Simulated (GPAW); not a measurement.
Runs of GPAW 26.7.0 on MoPd. The structure is trigonal, space group R-3m (No. 166). Conventional cell: a = 2.775 Å, b = 2.775 Å, c = 13.934 Å, α = 90.00°, β = 90.00°, γ = 120.00°. Around Pd (site symmetry -3m) lie 6 Pd at 2.78 Å and 6 Mo at 2.82 Å. Around Mo (site symmetry -3m) lie 6 Mo at 2.78 Å and 6 Pd at 2.82 Å. The cell comes from a database or a generator and needn't be the stable form of this composition.

| task | level | potentials or basis | k mesh | smearing | band path | band points | mesh quality | gap on the mesh (eV) | pressure (GPa) |
| --- | --- | --- | --- | --- | --- | --- | --- | --- | --- |
| single point | PBEsol | PAW data sets generated in the run's folder for this functional, pw | 11 × 11 × 11 | gaussian 0.02 eV | - | - | not flagged | none | -10.0 |
| single point | LDA | the program's PAW data sets (release 1.2.1) made for this functional, pw | 11 × 11 × 11 | gaussian 0.02 eV | - | - | not flagged | none | -15.4 |
| band structure | LDA | the program's PAW data sets (release 1.2.1) made for this functional, pw | 7 × 7 × 7 | fermi-dirac 0.05 eV | GLB1,BZGX,QFP1Z,LP | 80 | coarse | - | (a) |
| band structure | PBEsol | PAW data sets generated in the run's folder for this functional, pw | 7 × 7 × 7 | fermi-dirac 0.05 eV | GLB1,BZGX,QFP1Z,LP | 80 | coarse | - | -9.7 |
| single point | PBEsol | PAW data sets generated in the run's folder for this functional, pw | 11 × 11 × 11 | fermi-dirac 0.05 eV | - | - | not flagged | none | -10.0 |

Alike in all rows: no spin polarisation; cell as given; cutoff (eV) 600.

Problem. Fill in the values left out.

Solution. (a) -15.1.

Caveats: some runs use coarse meshes; so large a pressure means that the cell lies far from this level's equilibrium, or that cutoff or potentials fall short (some runs).

A k mesh can miss the band edges, and the runs leave out spin-orbit coupling on Mo, Pd.

A gap of «none» marks a metal or a gap under the smearing width.

Not every run made on this cell is shown here.

Wall times with 2 atoms in the input: LDA band structure, 46 s; PBEsol band structure, 53 s; PBEsol single point (2 runs), 80 s to 3.8 min each; LDA single point, 3.6 min. They ran on one thread of AMD EPYC 9R45 (Zen 5) or Arm Neoverse V1. Each time covers all that its run computed. The hosts were shared, so the times are rough.
